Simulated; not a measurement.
# GeH (doublet): trial inputs and their diagnosis

2 inputs are run for GeH (doublet) as typed; the log has to tell whether the result can be used and what must change.

Program: an electronic-structure code, Gaussian basis. Level of theory: the settings change from run to run. These are calculated values, not measurements.

11 further runs of the same task are left out: 2 that didn't finish, 9 set aside as unsound or not needed.

### 1 The geometry

The geometry is a PBE0/def2-TZVP stationary point (not a proven minimum). No spin-orbit coupling is included. The filled d shell of Ge may be among the frozen orbitals whatever the setting's name suggests; the logs give the count.

2 atoms, charge 0, spin multiplicity 2.

Atoms are counted from 1 here; the program's logs count them from 0.

Bond lengths: Ge1–H2 1.601 Å.

### 2 Input 1

in.yaml reads:

```yaml
crystal:
  periodic: [false, false, false]
  atoms:
    - {symbol: Ge, position_ang: [0.000000, 0.000000, 0.000000]}
    - {symbol: H, position_ang: [0.000000, 0.000000, 1.601240]}
basis:
  gaussian: {orbitals: def2-TZVP, point_charges: [{charge: 0.50, position_ang: [3.114, -0.461, -0.595]}]}
magnetization: {spin_polarized: false, initial_magnetization: 1}
hamiltonian: {xc: pbe}
correlation: {method: fic_mrcisd_q, electrons: outside_noble_gas, active_space: {window: {electrons: 3, orbitals: 3}}}
```

Run with:

```sh
$ dft run in.yaml --threads 1 --pin off --events-out ev --progress --plain --max-ram 2393MiB
```

Standard output:

```text
Error: invalid value for `correlation.active_space`: it starts from restricted Hartree–Fock orbitals; set hamiltonian.xc: hf without magnetization.spin_polarized
```

Wall time 0.03 s (1 thread of Intel Xeon 6975P-C, shared host).

What is wrong: The run was refused. An active space is asked on a functional's orbitals. Fix: start from Hartree-Fock.

### 3 Input 2

in.yaml reads:

```yaml
crystal:
  periodic: [false, false, false]
  atoms:
    - {symbol: Ge, position_ang: [0.050000, 0.000000, 1.601240]}
    - {symbol: H, position_ang: [0.000000, 0.000000, 1.601240]}
basis:
  gaussian: {orbitals: STO-3G}
magnetization: {spin_polarized: false, initial_magnetization: 1}
hamiltonian: {pseudopotentials: {relativity: scalar}}
correlation: {method: sc_nevpt2, electrons: all, active_space: {window: {electrons: 9, orbitals: 6}}}
output: {forces: true}
```

Launched as before.

Standard output (excerpt; [...] marks lines left out):

```text
Functional definition: HF
  name "HF"
  cite "Fock, Z. Phys. 61, 126 (1930) doi:10.1007/BF01340294"
  parent pbe
[...]
176 factors; integrals over basis functions are off by at most 7.2e-6 eV
[...]
mean field -49954.72152893 eV, -1835.8021556618 hartree, gradient 3.9e-6 eV, S^2 0.750000; 17 other end points of the search recorded, 0 dependent functions left out
reference -49954.72152893 eV, -1835.8021556618 hartree; 17, 16 occupied and 2, 3 virtual orbitals, 176 factors
state -49955.34602190 eV, -1835.8251053552 hartree
state -49955.34602190 eV, -1835.8251053552 hartree; corrected -49955.38529917 eV, -1835.8265487682 hartree
WARN: 2 active orbitals are nearly empty or full. The corrections depend on them more than the energy does, and are more stable in an active space without them
[...]
Total energy: -49955.38529917 eV, -1835.8265487682 hartree
Relativity: scalar
Atom 0 at     0.050000     0.000000     1.601240 Å, force 168198.951220     0.000000    -0.000000 eV/Å
Atom 1 at     0.000000     0.000000     1.601240 Å, force -168198.951220    -0.000000     0.000000 eV/Å
Dipole moment:    -0.023557     0.000000     0.000000 e Å
```

Run time: 0.66 s. Hardware: 1 thread of Intel Xeon 6975P-C, shared host.

What is wrong: The run converged, which proves nothing about the input. One atom lies on top of another. The shortest distance is 0.05 Å, against 1.60 Å in the geometry of step 1. Its energy belongs to another geometry. Cure: restore its position.

### 4 How the runs ended

| input | level | ended | cause | time |
| --- | --- | --- | --- | --- |
| 1 | MRCISD+Q(3,3)/def2-TZVP | refused | an active space is asked on a functional's orbitals | 0.03 s |
| 2 | NEVPT2(9,6)/STO-3G | converged | one atom lies on top of another | 0.66 s |

1 refused, 1 converged. The input that converges on a wrong geometry or spin is the dangerous one: no error points at it, so geometry and ⟨S²⟩ have to be checked.
